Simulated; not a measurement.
**GeB4P: from a guess to a relaxed structure**

The task: take a trial cell of GeB4P to zero force and stress.

Method: DFT PBE, scalar-relativistic, plane waves, PAW.

## 1. Starting point

The structure is cubic, space group F-43m (No. 216). Conventional cell: a = 6.423 Å, b = 6.423 Å, c = 6.423 Å, α = 90.00°, β = 90.00°, γ = 90.00°. Around Ge (site symmetry -43m) lie 12 B at 2.66 Å and 4 P at 2.78 Å. B (site symmetry 3m) has 6 B at 2.26 to 2.28 Å and 3 P at 2.66 Å and 3 Ge at 2.66 Å in its first shell of neighbours. P (site symmetry -43m) has 12 B at 2.66 Å and 4 Ge at 2.78 Å in its first shell of neighbours.

As a file:

```cif
data_structure
_symmetry_space_group_name_H-M 'P 1'
_symmetry_Int_Tables_number 1
_cell_length_a 4.5415
_cell_length_b 4.5415
_cell_length_c 4.5415
_cell_angle_alpha 60.000
_cell_angle_beta 60.000
_cell_angle_gamma 60.000
_cell_volume 66.23
loop_
_atom_site_label
_atom_site_type_symbol
_atom_site_fract_x
_atom_site_fract_y
_atom_site_fract_z
_atom_site_occupancy
Ge1 Ge 0.25000 0.25000 0.25000 1
B1 B 0.12392 0.62536 0.62536 1
B2 B 0.62536 0.12392 0.62536 1
B3 B 0.62536 0.62536 0.12392 1
B4 B 0.62536 0.62536 0.62536 1
P1 P 0.00000 0.00000 0.00000 1
```

The cell is invented: species swapped into a database cell of HoInCo4 (F-43m, No. 216), with Ge on the Ho sites, P on the In sites and B on the Co sites. The dimensions are guesses.

## 2. Probe: one point on a coarse mesh

Contents of input.yaml:

```yaml
crystal:
  lattice:
    - [0.0, 3.21132086, 3.21132086]
    - [3.21132086, 0.0, 3.21132086]
    - [3.21132086, 3.21132086, 0.0]
  atoms:
    - { symbol: Ge, position: [0.25, 0.25, 0.25] }
    - { symbol: B, position: [0.12391996, 0.62536001, 0.62536001] }
    - { symbol: B, position: [0.62536001, 0.12391996, 0.62536001] }
    - { symbol: B, position: [0.62536001, 0.62536001, 0.12391996] }
    - { symbol: B, position: [0.62536001, 0.62536001, 0.62536001] }
    - { symbol: P, position: [0.0, 0.0, 0.0] }
basis:
  ecutwfc: 420
kpoints:
  mp_grid: { grid: [6, 6, 6] }
hamiltonian:
  xc: pbe
scf:
  occupations: { method: gaussian, width: 0.1 }
  lower_state_search: "off"
output:
  forces: true
  stress: true
  eigenvalues: true
```

Run with:

```sh
> dft run input.yaml --threads 1 --pin off --max-ram 2560MiB --backend cpu --events-out ev --progress --plain --runs-dir out
```

Log, cut to the lines that bear on the results:

```text
[...]
SCF converged after 6 iterations
Free energy (F): -5664.278394 eV
[...]
E sigma→0 (E₀):  -5664.275395 eV
Entropy (-TS):   -0.005998 eV (-1.000 meV/atom)
Fermi energy:    10.325445 eV
[...]
--- Forces (eV/Å), atoms counted from 1 ---
  atom   1  Ge    -0.00000000     0.00000000    -0.00000000
  atom   2  B      0.07974602    -0.07974602    -0.07974602
  atom   3  B     -0.07974602     0.07974602    -0.07974602
  atom   4  B     -0.07974602    -0.07974602     0.07974602
  atom   5  B      0.07974602     0.07974602     0.07974602
  atom   6  P      0.00000000    -0.00000000     0.00000000
[...]
--- Stress (GPa, compression-positive) ---
      -15.771826       0.000000      -0.000000
       -0.000000     -15.771826       0.000000
       -0.000000       0.000000     -15.771826
  P = ⅓ Tr σ = -15.7718 GPa (-157.718 kbar)
--- Band table (eV; the first three rows and the last of 16) ---
  k-point 0: bands = ["-14.5077", "-14.5077", "-14.5077", "-14.5027", "-14.5027", "-4.7404", "2.8876", "4.3278", "5.0534", "5.0534", "5.0534", "6.2655", "6.2655", "6.2655", "6.4662", "8.4645", "8.4645", "9.0506", "9.0506", "9.0506", "16.7146", "16.7146"]
[...]
```

Run time: 3 s. Hardware: 1 thread of Arm Neoverse V1, shared host; peak memory 0.32 GiB.

Read-out: pressure -15.8 GPa, largest force 0.14 eV/Å, gap on this mesh none (metal). A guess like this is first relaxed loosely on the coarse mesh.

## 3. Rough relaxation on the coarse mesh

input.yaml: that of step 2 with these lines changed.

```diff
@@ -25 +25,6 @@
   eigenvalues: true
+relax:
+  adjacent_minimum: "off"
+  f_tol: 0.04
+  max_steps: 70
+  cell: { stress_tol: 0.4 }
```

Run with:

```sh
> dft run input.yaml --threads 1 --pin off --max-ram 2560MiB --backend cpu --events-out ev --progress --plain --runs-dir out
```

Log:

```text
Warning: RAYON_NUM_THREADS=1 ignored (pool sized by the plan → 1); use --threads N
Engine: dft, aarch64-unknown-linux-gnu
Pseudopotentials: kind: paw
Pseudopotential: Ge, paw, valence charge 14, recommended cutoff 420 eV (normal), Ge.paw
Pseudopotential: B, paw, valence charge 3, recommended cutoff 420 eV (normal), B.paw
Pseudopotential: P, paw, valence charge 5, recommended cutoff 420 eV (normal), P.paw
Functional definition: PBE
  parameter kappa = 0.804
  parameter beta = 0.06672455060314922
  exchange = pbe_x(kappa = kappa, mu = beta*pi^2/3)
  correlation = pbe_c(beta = beta)
Crystal: 6 atoms, lattice volume = 66.234 Å³
Basis set: ecut = 420 eV, 1291 PW (Γ), exchange–correlation on 64×64×64 points (8 copies of the dense FFT grid, shifted against one another)
Bands: 22, of which v1, the nominal top of the filled ones, is band 16 counted from 1 (15 counted from 0)
Symmetry: 24 space group operations
Space group: F-43m (ITA 216), of the structure as read, at distance tolerance 4.0e-5 Å
k-points: 16 of 216 (time reversal used)
Non-local potential: Ge, projectors of the file, l = 0: 2, l = 1: 2, l = 2: 3, l = 3: 1
Non-local potential: B, projectors of the file, l = 0: 2, l = 1: 2, l = 2: 1
Non-local potential: P, projectors of the file, l = 0: 2, l = 1: 2, l = 2: 2
PAW form: soft (Blöchl's): semilocal exchange-correlation on the pseudo side does not see the compensation charge
PAW one-centre angular grid: Ge, 590 points (default); XC on 64 Gauss nodes
PAW one-centre angular grid: B, 110 points (default); XC on 64 Gauss nodes
PAW one-centre angular grid: P, 110 points (default); XC on 64 Gauss nodes
Initial density: superposition of atomic densities (neutral atoms: chi_scale 0, normalization atom), corrected by the library's trained network
Initial wavefunctions: pseudopotential atomic-orbital guess
Functional: x = pbe(κ = 0.804, μ = 0.2195149727645171), c = pbe(β = 0.06672455060314922)
SCF iter   1: F=—  HF=-5664.279674 eV  |F-HF|=—  |Δ(HF+E_count)|=         —  Δρ=2.59e-3  dr2=5.32e-3  ethr=1.77e-3  ⟨swp⟩=5.2  Hψ=1657  notcnv=0
preconditioner: auto → Kerker (q_TF=auto, 2.404 Å⁻¹)  [metal: Δε(μ)=0.059 eV  Ē_g=14.559 eV  σ=0.100 eV  W_gap=0.30  n_scr=14 (ndim 8)  ℏωp=25.4 eV  f_vac=0.000  D(μ)=1.14/eV (n_scr^D=8)]
SCF iter   2: F=—  HF=-5664.278559 eV  |F-HF|=—  |Δ(HF+E_count)|=   1.11e-3  Δρ=1.57e-3  dr2=1.20e-3  ethr=1.72e-5  ⟨swp⟩=2.0  Hψ=724  notcnv=0
SCF iter   3: F=—  HF=-5664.278456 eV  |F-HF|=—  |Δ(HF+E_count)|=   1.03e-4  Δρ=3.55e-4  dr2=1.08e-4  ethr=3.88e-6  ⟨swp⟩=2.4  Hψ=568  notcnv=0
SCF iter   4: F=—  HF=-5664.278386 eV  |F-HF|=—  |Δ(HF+E_count)|=   6.92e-5  Δρ=1.25e-4  dr2=8.89e-6  ethr=3.47e-7  ⟨swp⟩=2.0  Hψ=583  notcnv=0
SCF iter   5: F=—  HF=-5664.278394 eV  |F-HF|=—  |Δ(HF+E_count)|=   7.43e-6  Δρ=3.21e-5  dr2=4.25e-7  ethr=2.87e-8  ⟨swp⟩=2.0  Hψ=577  notcnv=0
SCF iter   6: F=-5664.278394 eV  HF=-5664.278394 eV  |F-HF|=7.68e-9  |Δ(HF+E_count)|=   1.06e-7  Δρ=4.06e-6  dr2=7.86e-9  ethr=3.23e-10  ⟨swp⟩=7.1  Hψ=1582  notcnv=0
SCF 1 converged in 6 iterations: F = -5664.278394 eV  dr2 = 7.86e-9
relax step   1: F+E_penalty+E_count = -5664.27839362 eV  Δ(F+E_penalty+E_count) = +0.000e0 eV  max|allowed force component| = 7.975e-2 eV/Å  Δτ_max = 0.0000 Å  P = -15.772 GPa  Ω = 66.234 Å³  (6 SCF iters, dr2 threshold 1.00e-7 eV, accepted)
Crystal: 6 atoms, lattice volume = 57.106 Å³
Basis set: ecut = 420 eV, 1139 PW (Γ), exchange–correlation on 64×64×64 points (8 copies of the dense FFT grid, shifted against one another)
Initial density: handed on by an earlier stage of this run
Initial wavefunctions: those handed on with the density
iter 1 solved again at ethr=3.08e-4 eV; its pass at ethr=3.10e-3 eV (dr2=9.56e-2 eV) is discarded
SCF iter   1: F=—  HF=-5664.866878 eV  |F-HF|=—  |Δ(HF+E_count)|=         —  Δρ=8.93e-3  dr2=9.58e-2  ethr=3.08e-4  ⟨swp⟩=1.0  Hψ=2149  notcnv=0
preconditioner: auto → Kerker (q_TF=auto, 2.464 Å⁻¹)  [metal: Δε(μ)=0.093 eV  Ē_g=15.252 eV  σ=0.100 eV  W_gap=0.47  n_scr=14 (ndim 8)  ℏωp=27.4 eV  f_vac=0.000  D(μ)=1.63/eV (n_scr^D=14)]
SCF iter   2: F=—  HF=-5664.844304 eV  |F-HF|=—  |Δ(HF+E_count)|=   2.26e-2  Δρ=4.29e-3  dr2=2.05e-2  ethr=3.08e-4  ⟨swp⟩=1.1  Hψ=358  notcnv=0
SCF iter   3: F=—  HF=-5664.838260 eV  |F-HF|=—  |Δ(HF+E_count)|=   6.04e-3  Δρ=7.55e-4  dr2=5.46e-4  ethr=6.62e-5  ⟨swp⟩=2.5  Hψ=542  notcnv=0
SCF iter   4: F=—  HF=-5664.838059 eV  |F-HF|=—  |Δ(HF+E_count)|=   2.00e-4  Δρ=2.53e-4  dr2=3.23e-5  ethr=1.76e-6  ⟨swp⟩=2.0  Hψ=606  notcnv=0
SCF iter   5: F=—  HF=-5664.838028 eV  |F-HF|=—  |Δ(HF+E_count)|=   3.11e-5  Δρ=7.01e-5  dr2=2.21e-6  ethr=1.04e-7  ⟨swp⟩=2.1  Hψ=589  notcnv=0
SCF iter   6: F=-5664.838027 eV  HF=-5664.838027 eV  |F-HF|=3.40e-8  |Δ(HF+E_count)|=   7.64e-7  Δρ=9.23e-6  dr2=3.15e-8  ethr=1.94e-9  ⟨swp⟩=5.4  Hψ=1550  notcnv=0
SCF 2 converged in 6 iterations: F = -5664.838027 eV  dr2 = 3.15e-8
relax step   2: F+E_penalty+E_count = -5664.83802725 eV  Δ(F+E_penalty+E_count) = -5.596e-1 eV  max|allowed force component| = 1.076e-1 eV/Å  Δτ_max = 0.0049 Å  P = -1.655 GPa  Ω = 57.106 Å³  energy of the carried Pulay correction = +8.911e-3 eV  (6 SCF iters, dr2 threshold 6.00e-7 eV, accepted)
Crystal: 6 atoms, lattice volume = 56.137 Å³
Basis set: ecut = 420 eV, 1067 PW (Γ), exchange–correlation on 64×64×64 points (8 copies of the dense FFT grid, shifted against one another)
iter 1 solved again at ethr=2.72e-5 eV; its pass at ethr=3.10e-3 eV (dr2=8.45e-3 eV) is discarded
SCF iter   1: F=—  HF=-5664.859262 eV  |F-HF|=—  |Δ(HF+E_count)|=         —  Δρ=2.60e-3  dr2=8.54e-3  ethr=2.72e-5  ⟨swp⟩=1.0  Hψ=2004  notcnv=0
preconditioner: auto → none  [insulator: Δε(μ)=0.109 eV  Ē_g=15.466 eV  σ=0.100 eV  W_gap=0.55  n_scr=14 (ndim 8)  ℏωp=27.6 eV  f_vac=0.000  D(μ)=1.42/eV (n_scr^D=14)  ε∞_Penn≈4.2]
SCF iter   2: F=—  HF=-5664.856441 eV  |F-HF|=—  |Δ(HF+E_count)|=   2.82e-3  Δρ=6.46e-4  dr2=2.67e-4  ethr=2.72e-5  ⟨swp⟩=2.0  Hψ=495  notcnv=0
SCF iter   3: F=—  HF=-5664.856375 eV  |F-HF|=—  |Δ(HF+E_count)|=   6.64e-5  Δρ=2.71e-4  dr2=2.87e-5  ethr=8.61e-7  ⟨swp⟩=2.6  Hψ=514  notcnv=0
SCF iter   4: F=—  HF=-5664.856372 eV  |F-HF|=—  |Δ(HF+E_count)|=   2.94e-6  Δρ=7.31e-5  dr2=1.20e-6  ethr=9.25e-8  ⟨swp⟩=2.4  Hψ=545  notcnv=0
iter 5 did not close the SCF: its close was put off for the readings that it lacked (scf_convergence_deferred on its scf_iter line)
SCF iter   5: F=-5664.856371 eV  HF=-5664.856371 eV  |F-HF|=1.16e-7  |Δ(HF+E_count)|=   1.79e-7  Δρ=1.04e-5  dr2=5.29e-8  ethr=3.88e-9  ⟨swp⟩=2.5  Hψ=584  notcnv=0
SCF iter   6: F=-5664.856371 eV  HF=-5664.856371 eV  |F-HF|=6.41e-10  |Δ(HF+E_count)|=   4.14e-8  Δρ=2.44e-6  dr2=1.85e-9  ethr=1.71e-10  ⟨swp⟩=1.2  Hψ=1037  notcnv=0
SCF 3 converged in 6 iterations: F = -5664.856371 eV  dr2 = 1.85e-9
relax step   3: F+E_penalty+E_count = -5664.85637138 eV  Δ(F+E_penalty+E_count) = -1.834e-2 eV  max|allowed force component| = 1.479e-1 eV/Å  Δτ_max = 0.0169 Å  P = +0.715 GPa  Ω = 56.137 Å³  energy of the carried Pulay correction = +9.935e-3 eV  (6 SCF iters, dr2 threshold 6.00e-7 eV, accepted)
[... 12 lines left out ...]
relax step   4: F+E_penalty+E_count = -5664.86648314 eV  Δ(F+E_penalty+E_count) = -1.011e-2 eV  max|allowed force component| = 9.257e-2 eV/Å  Δτ_max = 0.1391 Å  P = +15.366 GPa  Ω = 52.967 Å³  energy of the carried Pulay correction = +1.340e-2 eV  (6 SCF iters, dr2 threshold 6.00e-7 eV, accepted)
[... 10 lines left out ...]
relax step   5: F+E_penalty+E_count = -5664.92911973 eV  Δ(F+E_penalty+E_count) = -6.264e-2 eV  max|allowed force component| = 2.665e-1 eV/Å  Δτ_max = 0.0830 Å  P = +2.576 GPa  Ω = 55.766 Å³  energy of the carried Pulay correction = +1.033e-2 eV  (6 SCF iters, dr2 threshold 6.00e-7 eV, accepted)
[... 10 lines left out ...]
relax step   6: F+E_penalty+E_count = -5665.13773098 eV  Δ(F+E_penalty+E_count) = -2.086e-1 eV  max|allowed force component| = 1.200e-1 eV/Å  Δτ_max = 0.1195 Å  P = +2.206 GPa  Ω = 58.261 Å³  energy of the carried Pulay correction = +7.710e-3 eV  (6 SCF iters, dr2 threshold 6.00e-7 eV, accepted)
[... 11 lines left out ...]
relax step   7: F+E_penalty+E_count = -5664.89500961 eV  Δ(F+E_penalty+E_count) = +2.427e-1 eV  max|allowed force component| = 1.205e0 eV/Å  Δτ_max = 0.1307 Å  P = +6.805 GPa  Ω = 61.744 Å³  energy of the carried Pulay correction = +4.224e-3 eV  (7 SCF iters, dr2 threshold 6.00e-7 eV, rejected (line search))
[... 12 lines left out ...]
relax step   8: F+E_penalty+E_count = -5665.16828791 eV  Δ(F+E_penalty+E_count) = -3.056e-2 eV  max|allowed force component| = 5.852e-2 eV/Å  Δτ_max = 0.0332 Å  P = +0.198 GPa  Ω = 60.083 Å³  energy of the carried Pulay correction = +5.863e-3 eV  (7 SCF iters, accepted)
[... 11 lines left out ...]
relax step   9: F+E_penalty+E_count = -5665.17098314 eV  Δ(F+E_penalty+E_count) = -2.695e-3 eV  max|allowed force component| = 1.797e-3 eV/Å  Δτ_max = 0.0128 Å  P = +0.086 GPa  Ω = 60.609 Å³  energy of the carried Pulay correction = +5.339e-3 eV  (6 SCF iters, dr2 threshold 2.14e-7 eV, accepted)
Basis set: ecut = 420 eV, 1243 PW (Γ), exchange–correlation on 60×60×60 points (8 copies of the dense FFT grid, shifted against one another)
Initial wavefunctions: pseudopotential atomic-orbital guess (no wavefunctions were taken with the density)
iter 1 solved again at ethr=5.84e-8 eV; its pass at ethr=3.10e-3 eV (dr2=1.81e-5 eV) is discarded
SCF iter   1: F=—  HF=-5665.167098 eV  |F-HF|=—  |Δ(HF+E_count)|=         —  Δρ=1.40e-4  dr2=1.37e-6  ethr=5.84e-8  ⟨swp⟩=2.9  Hψ=2508  notcnv=0
preconditioner: auto → none  [insulator: Δε(μ)=0.177 eV  Ē_g=15.084 eV  σ=0.100 eV  W_gap=0.57  n_scr=14 (ndim 8)  ℏωp=26.6 eV  f_vac=0.000  D(μ)=1.88/eV (n_scr^D=14)  ε∞_Penn≈4.1]
SCF iter   2: F=—  HF=-5665.167096 eV  |F-HF|=—  |Δ(HF+E_count)|=   1.79e-6  Δρ=7.62e-5  dr2=5.51e-7  ethr=4.41e-9  ⟨swp⟩=2.0  Hψ=598  notcnv=0
SCF iter   3: F=—  HF=-5665.167098 eV  |F-HF|=—  |Δ(HF+E_count)|=   2.05e-6  Δρ=1.77e-5  dr2=3.52e-8  ethr=1.78e-9  ⟨swp⟩=3.0  Hψ=625  notcnv=0
iter 4 did not close the SCF: its close was put off for the readings that it lacked (scf_convergence_deferred on its scf_iter line)
SCF iter   4: F=-5665.167098 eV  HF=-5665.167098 eV  |F-HF|=1.82e-10  |Δ(HF+E_count)|=   1.09e-7  Δρ=2.26e-6  dr2=1.47e-9  ethr=1.13e-10  ⟨swp⟩=2.0  Hψ=607  notcnv=0
iter 5 did not close the SCF: its close was put off for the readings that it lacked (scf_convergence_deferred on its scf_iter line)
SCF iter   5: F=-5665.167098 eV  HF=-5665.167098 eV  |F-HF|=1.18e-11  |Δ(HF+E_count)|=  6.04e-10  Δρ=2.20e-7  dr2=2.25e-11  ethr=4.76e-12  ⟨swp⟩=2.4  Hψ=612  notcnv=0
SCF iter   6: F=-5665.167098 eV  HF=-5665.167098 eV  |F-HF|=7.28e-12  |Δ(HF+E_count)|=  1.82e-12  Δρ=6.52e-8  dr2=4.85e-12  ethr=1.00e-12  ⟨swp⟩=2.1  Hψ=872  notcnv=0
SCF 10 converged in 6 iterations: F = -5665.167098 eV  dr2 = 4.85e-12
relax step  10: F+E_penalty+E_count = -5665.16709838 eV  Δ(F+E_penalty+E_count) = +3.885e-3 eV  max|allowed force component| = 3.571e-4 eV/Å  Δτ_max = 0.0000 Å  P = +0.022 GPa  Ω = 60.609 Å³  stress off target by 2.20e-2 GPa  SCF on the basis re-selected at this cell (its energy is not comparable with the rows above)  (6 SCF iters)
basis re-selected at this cell: Δ(F+E_penalty+E_count) = +3.885e-3 eV, ΔP = -0.064 GPa vs the last step (what re-selecting the basis moved, of the pressure what is left beyond the Pulay correction that the steps carried, after the strain that the cell walked since its last selection, with what the two solves' SCF thresholds leave and, on support functions, any second-order correction that the steps lacked; it is no measure of the basis error at this ecutwfc). The dense FFT grid was sized anew with the basis: this SCF ran on 30×30×30 points, the steps before it on 32×32×32, so part of this shift can come from that change (see relax.cell in the input reference). This SCF's stress stands 2.20e-2 GPa from its target on what of the cell is left free (relax.cell.stress_tol is 4.00e-1 GPa) and its largest allowed force component is 3.57e-4 eV/Å (relax.f_tol is 4.00e-2 eV/Å): within both
SCF converged after 6 iterations
Free energy (F): -5665.167098 eV
Harris-Foulkes:  -5665.167098 eV  (|F-HF|=7.28e-12)
Internal energy: -5665.157720 eV  (E = F + TS)
E sigma→0 (E₀):  -5665.162409 eV
Entropy (-TS):   -0.009378 eV (-1.563 meV/atom)
Fermi energy:    11.446679 eV
--- Per-component energies (eV) ---
  E_band       = -30.148962
  E_kinetic    = 360.482610
  E_local      = -2444.739010  (includes V_loc(G=0)·N_el)
  E_nonlocal   = 498.223282
  E_hartree    = 1076.154634
  E_xc         = -262.055861
  E_vxc        = -273.557068  (∫ρ·V_xc dr)
  E_paw        = -2898.728904  (= ΣΔE_a)
  E_vpaw       = -322.868444  (= ΣTr[D̂ρ^β])
  E_aug_tail   = 0.000387  (compensation charges beyond the density's cutoff)
  E_ewald      = -1994.494858
  E_smearing   = -0.009378  (= −TS)
  E_closure    = 0.000000  (closes the sum)
  Σ components = -5665.167098   (vs F -5665.167098, Δ=0.00e0)
--- Forces (eV/Å), atoms counted from 1 ---
  atom   1  Ge     0.00000000    -0.00000000     0.00000000
  atom   2  B      0.00035709    -0.00035709    -0.00035709
  atom   3  B     -0.00035709     0.00035709    -0.00035709
  atom   4  B     -0.00035709    -0.00035709     0.00035709
  atom   5  B      0.00035709     0.00035709     0.00035709
  atom   6  P      0.00000000     0.00000000     0.00000000
  max |Σ_I F_I| component: 6.12e-16 eV/Å
--- Stress (GPa, compression-positive) ---
        0.022001      -0.000000      -0.000000
       -0.000000       0.022001       0.000000
       -0.000000       0.000000       0.022001
  P = ⅓ Tr σ = 0.0220 GPa (0.220 kbar)
--- Band table (eV; the first three rows and the last of 16) ---
  k-point 0: bands = ["-13.4888", "-13.4888", "-13.4888", "-13.4833", "-13.4833", "-4.8380", "1.9310", "5.0603", "5.0603", "5.0603", "5.2337", "7.1925", "7.1925", "7.1925", "9.2855", "9.4117", "9.4117", "10.9794", "10.9794", "10.9794", "17.8938", "17.8938"]
  k-point 1: bands = ["-13.4888", "-13.4882", "-13.4882", "-13.4833", "-13.4833", "-4.5768", "1.2248", "3.6957", "4.8295", "4.8295", "5.7409", "7.4272", "7.4272", "8.3696", "8.8067", "8.8067", "9.3848", "12.4736", "12.4736", "12.5404", "16.6112", "17.2946"]
  k-point 2: bands = ["-13.4889", "-13.4875", "-13.4875", "-13.4828", "-13.4828", "-3.8309", "-0.4039", "2.7549", "4.5661", "4.5661", "6.1919", "6.7876", "6.7876", "8.5764", "9.9861", "9.9861", "12.2541", "13.0922", "14.0185", "14.0185", "15.9130", "15.9130"]
  k-point 15: bands = ["-13.4901", "-13.4858", "-13.4855", "-13.4839", "-13.4821", "-2.1004", "-1.3667", "0.5337", "1.8176", "4.6872", "5.7949", "7.7910", "8.6150", "11.2851", "12.0227", "12.2374", "12.8099", "13.1919", "13.9330", "14.9991", "15.4616", "15.6981"]
--- Relaxed structure (9 steps of the walk, 8 accepted, 1 SCFs on fresh bases) ---
  F+E_penalty+E_count = -5665.16709838 eV   max|allowed force component| = 3.571e-4 eV/Å   (the final SCF, on the basis selected at the relaxed cell)
  cell:  # Å, volume = 60.6087 Å³
    - [7.660283396115324e-33, 3.1177051915486858, 3.1177051915486858]
    - [3.1177051915486858, 2.5817383842035657e-33, 3.1177051915486858]
    - [3.1177051915486858, 3.1177051915486858, 1.15623461825974e-32]
  atoms:
    - { symbol: Ge, position: [0.25, 0.25, 0.25] }
    - { symbol: B, position: [0.058290353631893166, 0.6472365487893689, 0.6472365487893689] }
    - { symbol: B, position: [0.6472365487893689, 0.058290353631893166, 0.6472365487893689] }
    - { symbol: B, position: [0.6472365487893689, 0.6472365487893689, 0.058290353631893166] }
    - { symbol: B, position: [0.6472365487893689, 0.6472365487893689, 0.6472365487893689] }
    - { symbol: P, position: [1.0900839746175072e-17, 1.1508553517409338e-17, 1.1193442673065642e-17] }
```

It took 35 s on 1 thread of Arm Neoverse V1, shared host; peak memory 0.34 GiB.

Step by step:

```csv
step,E - E(step 1) (eV/cell),largest force component (eV/Å),pressure (GPa),volume (Å³)
1,0.0000,0.0797,-15.77,66.23
2,-0.5596,0.1076,-1.66,57.11
3,-0.5780,0.1479,0.72,56.14
4,-0.5881,0.0926,15.37,52.97
5,-0.6507,0.2665,2.58,55.77
6,-0.8593,0.1200,2.21,58.26
7,-0.6166,1.2052,6.80,61.74
8,-0.8899,0.0585,0.20,60.08
9,-0.8926,0.0018,0.09,60.61
10,-0.8887,0.0004,0.02,60.61
```

Step 1 is the start. Step 10 repeats the geometry before it on a plane-wave basis chosen anew for that cell, so its energy need not be comparable with the rows above. Step 7 was tried and not accepted.

Lengths and angles in the start's conventional setting:

|  | before | after | change |
| --- | --- | --- | --- |
| a (Å) | 6.423 | 6.235 | -2.9 % |
| b (Å) | 6.423 | 6.235 | -2.9 % |
| c (Å) | 6.423 | 6.235 | -2.9 % |
| volume (Å³/atom) | 11.04 | 10.10 | -8.5 % |
| shortest distance (Å) | 2.264 | 1.812 | -20.0 % |
| space group (0.01 Å) | F-43m | F-43m | same |

Forces and stress were held to the start's 24 operations: a distortion of lower symmetry was not tested.

(Part 1 of 2 ends here.)
